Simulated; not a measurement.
# Ga2N2H8: one molecule under many settings

Aim: run Ga2N2H8 under a spread of inputs, and see what each costs and gives.

Method: the settings change from run to run; program: unnamed code, Gaussian basis.

## 1. The relaxed structure

An earlier PBE0-D4 in a triple-zeta def2 set relaxation fixed the geometry.

SMILES `[NH2+]1[GaH2-][NH2+][GaH2-]1`, 12 atoms, charge 0, spin multiplicity 1.

Atoms are counted from 1 here; the program's logs count them from 0.

Bond lengths: N1–Ga2 2.017 Å, N1–Ga4 2.017 Å, N1–H5 1.012 Å, N1–H6 1.012 Å, Ga2–N3 2.017 Å, Ga2–H7 1.570 Å, Ga2–H8 1.570 Å, N3–Ga4 2.017 Å, N3–H9 1.012 Å, N3–H10 1.012 Å, Ga4–H11 1.570 Å, Ga4–H12 1.570 Å. Angles: Ga2–N1–Ga4 93.5°, Ga2–N1–H5 114.0°, Ga2–N1–H6 114.0°, Ga4–N1–H5 114.0°, Ga4–N1–H6 114.0°, H5–N1–H6 107.1°, N1–Ga2–N3 86.5°, N1–Ga2–H7 109.5°, N1–Ga2–H8 109.6°, N3–Ga2–H7 109.5°, N3–Ga2–H8 109.6°, H7–Ga2–H8 125.3°, Ga2–N3–Ga4 93.5°, Ga2–N3–H9 114.0°, Ga2–N3–H10 114.0°, Ga4–N3–H9 114.0°, Ga4–N3–H10 114.0°, H9–N3–H10 107.1° and more.

## 2. wB97X/def2-TZVP

This run has atoms shaken by 0.08 Å, the search for lower states set to full.

in.yaml

```yaml
crystal:
  periodic: [false, false, false]
  atoms:
    - {symbol: N, position_ang: [-1.341800, 0.507951, -0.273350]}
    - {symbol: Ga, position_ang: [-0.257496, 0.193413, 1.336563]}
    - {symbol: N, position_ang: [1.166519, -0.566779, 0.342465]}
    - {symbol: Ga, position_ang: [0.329126, -0.117032, -1.399027]}
    - {symbol: H, position_ang: [-2.130701, -0.087670, -0.664464]}
    - {symbol: H, position_ang: [-1.495202, 1.562731, -0.280106]}
    - {symbol: H, position_ang: [-1.025928, -1.351624, 2.016976]}
    - {symbol: H, position_ang: [-0.111131, 1.252020, 2.318501]}
    - {symbol: H, position_ang: [1.549366, -1.386701, 0.472805]}
    - {symbol: H, position_ang: [2.225245, 0.041559, 0.472582]}
    - {symbol: H, position_ang: [1.090804, 1.384435, -2.077050]}
    - {symbol: H, position_ang: [0.080331, -1.355467, -2.296881]}
basis:
  gaussian: {orbitals: def2-TZVP}
hamiltonian: {xc: {name: wB97X}}
scf: {lower_state_search: full}
output: {forces: true}
```

Launch:

```console
> dft run in.yaml --threads 4 --pin off --events-out ev --progress --plain --max-ram 11315MiB
```

What it wrote:

```text
Functional definition: wB97X
  name "wB97X"
  cite "Chai & Head-Gordon, J. Chem. Phys. 128, 084106 (2008) doi:10.1063/1.2834918"
  cite "Becke, J. Chem. Phys. 107, 8554 (1997) doi:10.1063/1.475007"
  parameter omega = 0.3/bohr
  parameter cx = 0.157706
  parameter cx1 = 0.726479
  parameter cx2 = 1.04760
  parameter cx3 = -5.70635
  parameter cx4 = 13.2794
  parameter css1 = -4.33879
  parameter css2 = 18.2308
  parameter css3 = -31.7430
  parameter css4 = 17.2901
  parameter cos1 = 2.37031
  parameter cos2 = -11.3995
  parameter cos3 = 6.58405
  parameter cos4 = -3.78132
  # The coefficients of nought are those of the uniform gas.
  exchange = spin_sum(e_x_unif_sr(omega)*poly(b97_u_x, 1 - cx, cx1, cx2, cx3, cx4)) + cx*exact_x_sr(omega)
      + exact_x_lr(omega)
  correlation = spin_sum(e_c_pw_same_spin*poly(b97_u_same, 1, css1, css2, css3, css4))
      + integral(e_c_pw_opposite_spin*poly(b97_u_opposite, 1, cos1, cos2, cos3, cos4))
1468 factors; their error is unknown
389 factors; integrals over basis functions are off by at most 8.1e-6 eV
mean field evaluation 1: about -107860.9103 eV, gradient 7.0e1 eV
mean field evaluation 2: about -107859.6704 eV, gradient 7.6e1 eV
mean field evaluation 4: about -107869.1923 eV, gradient 2.3e0 eV
mean field evaluation 8: about -107869.1970 eV, gradient 2.8e-2 eV
mean field evaluation 16: about -107869.4175 eV, gradient 2.8e-4 eV
mean field -107869.41750174 eV, -3964.1279766715 hartree, gradient 3.5e-5 eV, S^2 0.000000; 0 other end points of the search recorded, 0 dependent functions left out
the calculation of the forces begins
reference -107869.41746034 eV, -3964.1279751501 hartree; 42, 42 occupied and 164, 164 virtual orbitals, 1468 factors
Total energy: -107869.41746034 eV, -3964.1279751501 hartree
Atom 0 at    -1.341800     0.507951    -0.273350 Å, force     0.026597     0.927892    -1.448904 eV/Å
Atom 1 at    -0.257496     0.193413     1.336563 Å, force    -2.755537    -4.113733     1.442535 eV/Å
Atom 2 at     1.166519    -0.566779     0.342465 Å, force     4.040777     7.853745    -1.017689 eV/Å
Atom 3 at     0.329126    -0.117032    -1.399027 Å, force     0.479785     2.232814    -1.042614 eV/Å
Atom 4 at    -2.130701    -0.087670    -0.664464 Å, force     1.142840     1.586875     1.286539 eV/Å
Atom 5 at    -1.495202     1.562731    -0.280106 Å, force    -0.363677    -2.215810    -0.671633 eV/Å
Atom 6 at    -1.025928    -1.351624     2.016976 Å, force     0.831108     1.636544    -0.639853 eV/Å
Atom 7 at    -0.111131     1.252020     2.318501 Å, force     0.418123     1.714515     0.929160 eV/Å
Atom 8 at     1.549366    -1.386701     0.472805 Å, force     1.518607    -5.901200     0.986855 eV/Å
Atom 9 at     2.225245     0.041559     0.472582 Å, force    -4.320391    -1.834163    -0.673404 eV/Å
Atom 10 at     1.090804     1.384435    -2.077050 Å, force    -0.854947    -1.760309     0.871283 eV/Å
Atom 11 at     0.080331    -1.355467    -2.296881 Å, force    -0.163285    -0.127170    -0.022275 eV/Å
Dipole moment:     0.229520     0.138898    -0.163886 e Å
```

Run time: 19 s. Hardware: 4 threads of AMD EPYC, shared host; peak memory 0.89 GiB.

Largest force 8.891 eV/Å, dipole 1.51 D.

## 3. PBE0/6-31G

This run has multiplicity 3, restricted open-shell orbitals, D4 dispersion.

in.yaml

```yaml
crystal:
  periodic: [false, false, false]
  atoms:
    - {symbol: N, position_ang: [-1.252655, 0.479658, -0.332775]}
    - {symbol: Ga, position_ang: [-0.377153, 0.000447, 1.420382]}
    - {symbol: N, position_ang: [1.254501, -0.474475, 0.333249]}
    - {symbol: Ga, position_ang: [0.375596, -0.004819, -1.420791]}
    - {symbol: H, position_ang: [-2.072425, -0.073717, -0.548935]}
    - {symbol: H, position_ang: [-1.522416, 1.452725, -0.406059]}
    - {symbol: H, position_ang: [-1.027302, -1.309997, 1.990172]}
    - {symbol: H, position_ang: [-0.098252, 1.307793, 2.243626]}
    - {symbol: H, position_ang: [1.531680, -1.445289, 0.408484]}
    - {symbol: H, position_ang: [2.070032, 0.085586, 0.548283]}
    - {symbol: H, position_ang: [1.026686, 1.299946, -2.002458]}
    - {symbol: H, position_ang: [0.091708, -1.317850, -2.233179]}
basis:
  gaussian: {orbitals: 6-31G}
magnetization: {spin_polarized: false, initial_magnetization: 2}
hamiltonian: {xc: {name: PBE0}, dispersion: d4}
output: {forces: true}
```

Launched as before.

What it wrote:

```text
Functional definition: PBE0
  name "PBE0"
  cite "Adamo & Barone, J. Chem. Phys. 110, 6158 (1999) doi:10.1063/1.478522"
  cite "Perdew, Burke & Ernzerhof, Phys. Rev. Lett. 77, 3865 (1996) doi:10.1103/PhysRevLett.77.3865"
  parent pbe
  parameter a = 0.25
  parameter kappa = 0.804
  parameter beta = 0.06672455060314922
  exchange = (1 - a)*pbe_x(kappa = kappa, mu = beta*pi^2/3) + a*exact_x
  correlation = pbe_c(beta = beta)
1020 factors; integrals over basis functions are off by at most 5.6e-4 eV
mean field evaluation 1: about -107815.4518 eV, gradient 7.2e1 eV
mean field evaluation 2: about -107815.5470 eV, gradient 7.2e1 eV
mean field evaluation 4: about -107825.0542 eV, gradient 1.5e1 eV
mean field evaluation 8: about -107826.2471 eV, gradient 1.9e0 eV
mean field evaluation 16: about -107826.2622 eV, gradient 6.0e-2 eV
mean field evaluation 32: about -107826.2623 eV, gradient 1.8e-5 eV
mean field evaluation 64: about -107826.2218 eV, gradient 3.0e0 eV
mean field evaluation 96: about -107816.0509 eV, gradient 5.1e1 eV
mean field -107826.26227540 eV, -3962.5420513553 hartree, gradient 1.8e-5 eV, S^2 2.000000; 10 other end points of the search recorded, 0 dependent functions left out
the calculation of the forces begins
reference -107826.26233239 eV, -3962.5420534499 hartree; 43, 41 occupied and 49, 51 virtual orbitals, 1020 factors
Total energy: -107826.52644186 eV, -3962.5517592935 hartree
Atom 0 at    -1.252655     0.479658    -0.332775 Å, force     0.195543    -0.071319     0.051960 eV/Å
Atom 1 at    -0.377153     0.000447     1.420382 Å, force    -0.246058    -0.010531     0.911145 eV/Å
Atom 2 at     1.254501    -0.474475     0.333249 Å, force    -0.193701     0.076775    -0.051440 eV/Å
Atom 3 at     0.375596    -0.004819    -1.420791 Å, force     0.237351    -0.013920    -0.913398 eV/Å
Atom 4 at    -2.072425    -0.073717    -0.548935 Å, force    -0.336223    -0.397247    -0.088347 eV/Å
Atom 5 at    -1.522416     1.452725    -0.406059 Å, force    -0.007701     0.530716    -0.003020 eV/Å
Atom 6 at    -1.027302    -1.309997     1.990172 Å, force     0.005244    -0.206992    -0.316204 eV/Å
Atom 7 at    -0.098252     1.307793     2.243626 Å, force     0.154958     0.213107    -0.278079 eV/Å
Atom 8 at     1.531680    -1.445289     0.408484 Å, force     0.006892    -0.527856     0.002796 eV/Å
Atom 9 at     2.070032     0.085586     0.548283 Å, force     0.338739     0.398944     0.089006 eV/Å
Atom 10 at     1.026686     1.299946    -2.002458 Å, force    -0.002841     0.214197     0.317562 eV/Å
Atom 11 at     0.091708    -1.317850    -2.233179 Å, force    -0.152203    -0.205873     0.278019 eV/Å
Dipole moment:     0.002566     0.007192     0.000663 e Å
```

It took 19 s on 4 threads of AMD EPYC, shared host.

Largest force 0.944 eV/Å, dipole 0.04 D.

## 4. CCSD(T)/cc-pVDZ

Options: atoms shaken by 0.08 Å.

in.yaml

```yaml
crystal:
  periodic: [false, false, false]
  atoms:
    - {symbol: N, position_ang: [-1.181503, 0.475135, -0.435744]}
    - {symbol: Ga, position_ang: [-0.300758, 0.109525, 1.473224]}
    - {symbol: N, position_ang: [1.152880, -0.507156, 0.147473]}
    - {symbol: Ga, position_ang: [0.379141, 0.058889, -1.570139]}
    - {symbol: H, position_ang: [-2.035369, -0.122072, -0.613076]}
    - {symbol: H, position_ang: [-1.594841, 1.454697, -0.248993]}
    - {symbol: H, position_ang: [-0.955618, -1.281679, 1.996985]}
    - {symbol: H, position_ang: [0.007377, 1.333381, 2.313713]}
    - {symbol: H, position_ang: [1.529863, -1.399384, 0.466961]}
    - {symbol: H, position_ang: [1.967601, 0.012821, 0.664061]}
    - {symbol: H, position_ang: [1.100902, 1.366943, -1.988614]}
    - {symbol: H, position_ang: [0.006208, -1.531242, -2.276940]}
basis:
  gaussian: {orbitals: cc-pVDZ}
hamiltonian: {xc: {name: HF}}
correlation: {method: ccsd_t}
```

Same command.

What it wrote:

```text
Functional definition: HF
  name "HF"
  cite "Fock, Z. Phys. 61, 126 (1930) doi:10.1007/BF01340294"
  parent pbe
  exchange = exact_x
  correlation = 0
1262 factors; integrals over basis functions are off by at most 1.4e-3 eV
mean field evaluation 1: about -107753.9210 eV, gradient 3.9e1 eV
mean field evaluation 2: about -107753.9362 eV, gradient 3.9e1 eV
mean field evaluation 4: about -107757.5965 eV, gradient 3.2e0 eV
mean field evaluation 8: about -107757.6403 eV, gradient 7.9e-5 eV
mean field evaluation 16: about -107757.6218 eV, gradient 1.1e-1 eV
mean field -107757.64031782 eV, -3960.0202409278 hartree, gradient 8.1e-7 eV, S^2 0.000000; 0 other end points of the search recorded, 0 dependent functions left out
20 core orbitals not correlated: weight in the atoms' cores, before any rotation towards them, 1.000 or more for the frozen orbitals, at most 0.000 for the correlated occupied ones
reference -107757.64031782 eV, -3960.0202409278 hartree; 22, 22 occupied and 80, 80 virtual orbitals, 1262 factors
second order -15.26969766 eV of doubles, -0.00000000 eV of singles
cycle   1  -16.01802128 eV  change   -7.5e-1 eV  update   1.0e-1
cycle   2  -16.57178057 eV  change   -5.5e-1 eV  update   3.2e-2
cycle   3  -16.67636104 eV  change   -1.0e-1 eV  update   1.4e-2
cycle   4  -16.67098882 eV  change    5.4e-3 eV  update   3.4e-3
cycle   5  -16.67183476 eV  change   -8.5e-4 eV  update   1.2e-3
cycle   6  -16.67183527 eV  change   -5.1e-7 eV  update   3.6e-4
cycle   7  -16.67163856 eV  change    2.0e-4 eV  update   1.3e-4
cycle   8  -16.67164647 eV  change   -7.9e-6 eV  update   4.3e-5
perturbative correction -0.50578281 eV, -0.0185871756 hartree
Total energy: -107774.81774709 eV, -3960.6514998105 hartree
```

It took 21 s on 4 threads of AMD EPYC, shared host; peak memory 0.72 GiB.

T1 0.010.

## 5. B97/cc-pVTZ

This run has charge +1, multiplicity 2, restricted open-shell orbitals, finite nuclei.

in.yaml

```yaml
crystal:
  periodic: [false, false, false]
  atoms:
    - {symbol: N, position_ang: [-1.252655, 0.479658, -0.332775]}
    - {symbol: Ga, position_ang: [-0.377153, 0.000447, 1.420382]}
    - {symbol: N, position_ang: [1.254501, -0.474475, 0.333249]}
    - {symbol: Ga, position_ang: [0.375596, -0.004819, -1.420791]}
    - {symbol: H, position_ang: [-2.072425, -0.073717, -0.548935]}
    - {symbol: H, position_ang: [-1.522416, 1.452725, -0.406059]}
    - {symbol: H, position_ang: [-1.027302, -1.309997, 1.990172]}
    - {symbol: H, position_ang: [-0.098252, 1.307793, 2.243626]}
    - {symbol: H, position_ang: [1.531680, -1.445289, 0.408484]}
    - {symbol: H, position_ang: [2.070032, 0.085586, 0.548283]}
    - {symbol: H, position_ang: [1.026686, 1.299946, -2.002458]}
    - {symbol: H, position_ang: [0.091708, -1.317850, -2.233179]}
basis:
  gaussian: {orbitals: cc-pVTZ, nuclear_model: gaussian}
total_charge: 1
magnetization: {spin_polarized: false, initial_magnetization: 1}
hamiltonian: {xc: {name: B97}}
output: {forces: true}
```

Launched as before.

What it wrote:

```text
Functional definition: B97
  name "B97"
  cite "Becke, J. Chem. Phys. 107, 8554 (1997) doi:10.1063/1.475007"
  parameter cx = 0.1943
  parameter cx0 = 0.8094
  parameter cx1 = 0.5073
  parameter cx2 = 0.7481
  parameter css0 = 0.1737
  parameter css1 = 2.3487
  parameter css2 = -2.4868
  parameter cos0 = 0.9454
  parameter cos1 = 0.7471
  parameter cos2 = -4.5961
  exchange = spin_sum(e_x_unif_s*poly(b97_u_x, cx0, cx1, cx2)) + cx*exact_x
  correlation = spin_sum(e_c_pw_same_spin*poly(b97_u_same, css0, css1, css2))
      + integral(e_c_pw_opposite_spin*poly(b97_u_opposite, cos0, cos1, cos2))
1614 factors; their error is unknown
mean field evaluation 1: about -107831.9158 eV, gradient 1.1e2 eV
mean field evaluation 2: about -107765.7470 eV, gradient 1.8e2 eV
mean field evaluation 4: about -107854.8085 eV, gradient 1.6e1 eV
mean field evaluation 8: about -107855.5019 eV, gradient 1.4e-1 eV
mean field evaluation 16: about -107855.8002 eV, gradient 8.0e-3 eV
mean field evaluation 32: about -107701.1100 eV, gradient 2.7e2 eV
mean field evaluation 64: about -107855.7268 eV, gradient 1.9e0 eV
mean field evaluation 96: about -107841.5890 eV, gradient 5.7e0 eV
mean field -107855.80022255 eV, -3963.6275508917 hartree, gradient 1.5e-5 eV, S^2 0.750000; 7 other end points of the search recorded, 0 dependent functions left out
the calculation of the forces begins
reference -107855.80025856 eV, -3963.6275522149 hartree; 42, 41 occupied and 216, 217 virtual orbitals, 1614 factors
Total energy: -107855.80025856 eV, -3963.6275522149 hartree
Atom 0 at    -1.252655     0.479658    -0.332775 Å, force    -0.442879     0.174785    -0.117667 eV/Å
Atom 1 at    -0.377153     0.000447     1.420382 Å, force    -0.208550    -0.014618     0.764042 eV/Å
Atom 2 at     1.254501    -0.474475     0.333249 Å, force     0.446698    -0.163812     0.118676 eV/Å
Atom 3 at     0.375596    -0.004819    -1.420791 Å, force     0.197118    -0.017469    -0.766983 eV/Å
Atom 4 at    -2.072425    -0.073717    -0.548935 Å, force    -0.286329    -0.135571    -0.075610 eV/Å
Atom 5 at    -1.522416     1.452725    -0.406059 Å, force    -0.132444     0.295464    -0.035629 eV/Å
Atom 6 at    -1.027302    -1.309997     1.990172 Å, force     0.005781    -0.229319    -0.350105 eV/Å
Atom 7 at    -0.098252     1.307793     2.243626 Å, force     0.172041     0.238222    -0.306467 eV/Å
Atom 8 at     1.531680    -1.445289     0.408484 Å, force     0.133012    -0.295228     0.035779 eV/Å
Atom 9 at     2.070032     0.085586     0.548283 Å, force     0.286152     0.136194     0.075564 eV/Å
Atom 10 at     1.026686     1.299946    -2.002458 Å, force    -0.002037     0.239425     0.350594 eV/Å
Atom 11 at     0.091708    -1.317850    -2.233179 Å, force    -0.168564    -0.228072     0.307807 eV/Å
Dipole moment:     0.002383     0.006686     0.000608 e Å
```

Wall time 97 s (4 threads of AMD EPYC, shared host); peak memory 1.5 GiB.

Largest force 0.792 eV/Å.

## 6. CCSD(T)/cc-pVDZ

Options: atoms shaken by 0.15 Å.

in.yaml

```yaml
crystal:
  periodic: [false, false, false]
  atoms:
    - {symbol: N, position_ang: [-1.114035, 0.306293, -0.203594]}
    - {symbol: Ga, position_ang: [-0.475942, -0.006107, 1.455991]}
    - {symbol: N, position_ang: [1.022187, -0.475568, 0.251750]}
    - {symbol: Ga, position_ang: [0.350916, -0.103718, -1.724854]}
    - {symbol: H, position_ang: [-2.042038, -0.085218, -0.489037]}
    - {symbol: H, position_ang: [-1.355266, 1.479180, -0.510982]}
    - {symbol: H, position_ang: [-0.885019, -1.299449, 2.217628]}
    - {symbol: H, position_ang: [-0.256689, 1.380464, 1.982656]}
    - {symbol: H, position_ang: [1.606682, -1.395373, 0.312343]}
    - {symbol: H, position_ang: [2.159456, -0.089406, 0.577857]}
    - {symbol: H, position_ang: [1.144744, 1.395900, -1.771763]}
    - {symbol: H, position_ang: [0.188734, -1.495877, -2.131428]}
basis:
  gaussian: {orbitals: cc-pVDZ}
hamiltonian: {xc: {name: HF}}
correlation: {method: ccsd_t}
```

Same command.

What it wrote:

```text
Functional definition: HF
  name "HF"
  cite "Fock, Z. Phys. 61, 126 (1930) doi:10.1007/BF01340294"
  parent pbe
  exchange = exact_x
  correlation = 0
1265 factors; integrals over basis functions are off by at most 1.3e-3 eV
mean field evaluation 1: about -107750.3456 eV, gradient 4.1e1 eV
mean field evaluation 2: about -107750.3634 eV, gradient 4.1e1 eV
mean field evaluation 4: about -107754.6213 eV, gradient 3.4e0 eV
mean field evaluation 8: about -107754.6778 eV, gradient 4.0e-4 eV
mean field evaluation 16: about -107754.6570 eV, gradient 2.6e-1 eV
mean field -107754.67780010 eV, -3959.9113704097 hartree, gradient 2.8e-6 eV, S^2 0.000000; 0 other end points of the search recorded, 0 dependent functions left out
20 core orbitals not correlated: weight in the atoms' cores, before any rotation towards them, 1.000 or more for the frozen orbitals, at most 0.000 for the correlated occupied ones
reference -107754.67780010 eV, -3959.9113704097 hartree; 22, 22 occupied and 80, 80 virtual orbitals, 1265 factors
second order -15.77760465 eV of doubles, -0.00000000 eV of singles
cycle   1  -16.40748574 eV  change   -6.3e-1 eV  update   1.1e-1
cycle   2  -17.01131720 eV  change   -6.0e-1 eV  update   3.5e-2
cycle   3  -17.14646129 eV  change   -1.4e-1 eV  update   1.7e-2
cycle   4  -17.14083956 eV  change    5.6e-3 eV  update   4.4e-3
cycle   5  -17.14225448 eV  change   -1.4e-3 eV  update   1.9e-3
cycle   6  -17.14254454 eV  change   -2.9e-4 eV  update   5.7e-4
cycle   7  -17.14218074 eV  change    3.6e-4 eV  update   2.5e-4
cycle   8  -17.14218219 eV  change   -1.5e-6 eV  update   7.7e-5
cycle   9  -17.14219170 eV  change   -9.5e-6 eV  update   2.8e-5
perturbative correction -0.56332777 eV, -0.0207019136 hartree
Total energy: -107772.38331957 eV, -3960.5620362490 hartree
```

Wall time 23 s (4 threads of AMD EPYC, shared host); peak memory 0.72 GiB.

T1 0.011.

## 7. MP2/def2-TZVP

in.yaml

```yaml
crystal:
  periodic: [false, false, false]
  atoms:
    - {symbol: N, position_ang: [-1.252655, 0.479658, -0.332775]}
    - {symbol: Ga, position_ang: [-0.377153, 0.000447, 1.420382]}
    - {symbol: N, position_ang: [1.254501, -0.474475, 0.333249]}
    - {symbol: Ga, position_ang: [0.375596, -0.004819, -1.420791]}
    - {symbol: H, position_ang: [-2.072425, -0.073717, -0.548935]}
    - {symbol: H, position_ang: [-1.522416, 1.452725, -0.406059]}
    - {symbol: H, position_ang: [-1.027302, -1.309997, 1.990172]}
    - {symbol: H, position_ang: [-0.098252, 1.307793, 2.243626]}
    - {symbol: H, position_ang: [1.531680, -1.445289, 0.408484]}
    - {symbol: H, position_ang: [2.070032, 0.085586, 0.548283]}
    - {symbol: H, position_ang: [1.026686, 1.299946, -2.002458]}
    - {symbol: H, position_ang: [0.091708, -1.317850, -2.233179]}
basis:
  gaussian: {orbitals: def2-TZVP}
hamiltonian: {xc: {name: HF}}
correlation: {method: mp2}
output: {forces: true}
```

Same command.

What it wrote:

```text
Functional definition: HF
  name "HF"
  cite "Fock, Z. Phys. 61, 126 (1930) doi:10.1007/BF01340294"
  parent pbe
  exchange = exact_x
  correlation = 0
1432 factors; integrals over basis functions are off by at most 1.1e-3 eV
mean field evaluation 1: about -107757.5631 eV, gradient 4.5e1 eV
mean field evaluation 2: about -107757.6756 eV, gradient 4.5e1 eV
mean field evaluation 4: about -107762.0087 eV, gradient 3.7e0 eV
mean field evaluation 8: about -107762.0621 eV, gradient 2.7e-1 eV
mean field -107762.06227924 eV, -3960.1827450129 hartree, gradient 1.8e-6 eV, S^2 0.000000; 0 other end points of the search recorded, 0 dependent functions left out
20 core orbitals not correlated: weight in the atoms' cores, before any rotation towards them, 1.000 or more for the frozen orbitals, at most 0.000 for the correlated occupied ones
reference -107762.06227924 eV, -3960.1827450129 hartree; 22, 22 occupied and 164, 164 virtual orbitals, 1432 factors
second order -24.59057377 eV of doubles, -0.00000000 eV of singles
the calculation of the forces begins
mean field evaluation 16: about -107761.9221 eV, gradient 7.6e-1 eV
Total energy: -107786.65285301 eV, -3961.0864319309 hartree
Atom 0 at    -1.252655     0.479658    -0.332775 Å, force     0.190620    -0.073509     0.050636 eV/Å
Atom 1 at    -0.377153     0.000447     1.420382 Å, force    -0.011502     0.000438     0.043885 eV/Å
Atom 2 at     1.254501    -0.474475     0.333249 Å, force    -0.191343     0.071755    -0.050804 eV/Å
Atom 3 at     0.375596    -0.004819    -1.420791 Å, force     0.011760     0.000245    -0.043779 eV/Å
Atom 4 at    -2.072425    -0.073717    -0.548935 Å, force    -0.121902    -0.071420    -0.032159 eV/Å
Atom 5 at    -1.522416     1.452725    -0.406059 Å, force    -0.047636     0.135854    -0.012870 eV/Å
Atom 6 at    -1.027302    -1.309997     1.990172 Å, force     0.050222     0.102816    -0.041463 eV/Å
Atom 7 at    -0.098252     1.307793     2.243626 Å, force    -0.022567    -0.102377    -0.061959 eV/Å
Atom 8 at     1.531680    -1.445289     0.408484 Å, force     0.048045    -0.136165     0.012971 eV/Å
Atom 9 at     2.070032     0.085586     0.548283 Å, force     0.121495     0.071515     0.032066 eV/Å
Atom 10 at     1.026686     1.299946    -2.002458 Å, force    -0.050342    -0.102197     0.042980 eV/Å
Atom 11 at     0.091708    -1.317850    -2.233179 Å, force     0.023148     0.103046     0.060495 eV/Å
Dipole moment:     0.001388     0.003902     0.000351 e Å
```

Run time: 19 s. Hardware: 4 threads of AMD EPYC, shared host; peak memory 0.65 GiB.

Largest force 0.211 eV/Å, dipole 0.02 D.

[end of part 1 of 2]
